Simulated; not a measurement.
This script for a comparison of functionals at one structure of Rb2Mg, space group I4/mcm with the program's Python interface holds a mistake.

The script, `run_xc.py`:
```python
"""Functional comparison for Rb2Mg (totals differ with the potentials too)."""

import dft as az


def main() -> None:
    lattice = az.Lattice.of(
        (-5.002542, 5.002542, 3.581331),
        (5.002542, -5.002542, 3.581331),
        (5.002542, 5.002542, -3.581331),
    )
    sites = [
        ("Rb", (0.165551, 0.334449, 0.5)),
        ("Rb", (0.834449, 0.665551, 0.5)),
        ("Rb", (0.665551, 0.165551, 0.831102)),
        ("Rb", (0.334449, 0.834449, 0.168898)),
        ("Mg", (0.25, 0.25, 0.0)),
        ("Mg", (0.75, 0.75, 0.0)),
    ]
    structure = az.Crystal(lattice=lattice)
    for symbol, position in sites:
        structure = structure.atom(symbol, position)

    calculation = (
        structure.calculation()
        .basis(510)
        .occupations("gaussian", width=0.15)
        .kpoints(4)
        .charge(-2)
        .scf(max_iterations=70)
    )

    rows = []
    for value in ["pbe", "rpbe", "revpbe", "lda"]:
        r = calculation.functional(value).run().report
        rows.append((value, r["free_energy_ev"] / len(r["lattice"]["sites"]), r["n_iterations"], r["n_kpoints"]))

    print("  functional   F/atom (eV)    iterations      k-points")
    for row in rows:
        print(f"{str(row[0]):>12s}  {row[1]:12.5f}  {row[2]:12d}  {row[3]:12d}")


if __name__ == "__main__":
    main()
```

Output of `python run_xc.py`:
```text
  functional   F/atom (eV)    iterations      k-points
         pbe   -2818.37357             8            13
        rpbe   -2823.77219             9            13
      revpbe   -2822.23469             9            13
         lda   -2746.64907             8            13
```

The script ran to its end, but the result can't be trusted. Why?

The fault: the net charge is wrong for this system. The correction:

```diff
--- before
+++ after
@@ -28,3 +28,2 @@
         .kpoints(4)
-        .charge(-2)
         .scf(max_iterations=70)
```

After the fix:

Output of `python run_xc.py`:
```text
  functional   F/atom (eV)    iterations      k-points
         pbe   -2819.34463             9            13
        rpbe   -2824.78336             8            13
      revpbe   -2823.23775             8            13
         lda   -2747.55070             8            13
```

Notes:
- The mesh is modest for a metal, so energies can be off by several to tens of meV an atom and pressures by half a GPa or more; differences at equal mesh fare better.
- The structure comes from a database of computed cells and needn't be a stable or known phase.
- Total energies of different functionals can't be compared; pressures, moments and gaps at this one structure can.
- The whole script took 40 s on 1 thread of Arm Neoverse V1 (shared host), peak memory 0.63 GiB.
